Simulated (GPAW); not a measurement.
Co3Ir:

```
Ir Co
1.0
     3.58256    0.00000    0.00000
     0.00000    3.58256    0.00000
     0.00000    0.00000    3.58256
Ir Co
1 3
Direct
  0.00000 0.00000 0.00000
  0.50000 0.50000 0.00000
  0.50000 0.00000 0.50000
  0.00000 0.50000 0.50000
```

The cell comes from a database or a generator and needn't be the stable form of this composition.

Program: GPAW 26.7.0. Alike in all runs: task band structure; spin collinear, ferromagnetic start; cell as given; cutoff (eV) 600; smearing fermi-dirac 0.05 eV.

Problem. Order these runs on this cell by their pressure, lowest first.
A. level PBEsol+U; potentials or basis PAW data sets generated in the run's folder for this functional, pw; U Co d U = 1 eV; k mesh 8 × 8 × 8
B. level PBEsol; potentials or basis PAW data sets generated in the run's folder for this functional, pw; k mesh 8 × 8 × 8
C. level LDA; potentials or basis the program's PAW data sets (release 1.2.1) made for this functional, pw; k mesh 6 × 6 × 6
D. level PBEsol+U; potentials or basis PAW data sets generated in the run's folder for this functional, pw; U Co d U = 6 eV; k mesh 8 × 8 × 8
E. level PBEsol+U; potentials or basis PAW data sets generated in the run's folder for this functional, pw; U Co d U = 2 eV; k mesh 8 × 8 × 8

Solution. C (-15.1 GPa), B (-2.9 GPa), A (2.4 GPa), E (9.2 GPa), D (32.1 GPa).

Caveats: the U is typed as a test and isn't derived for this compound (some runs); the pressure on the cell as given is tens of GPa (some runs).

Not every run made on this cell is shown here.

Wall times with 4 atoms in the input: LDA band structure, 3.4 min on one thread of Intel Xeon Platinum 8488C (Sapphire Rapids); PBEsol band structure, 4.8 min on one thread of Arm Neoverse V1; PBEsol+U band structure (3 runs), 4.9 to 7.3 min each on one thread of Arm Neoverse V1. Each time covers all that its run computed. The hosts were shared, so the times are rough.
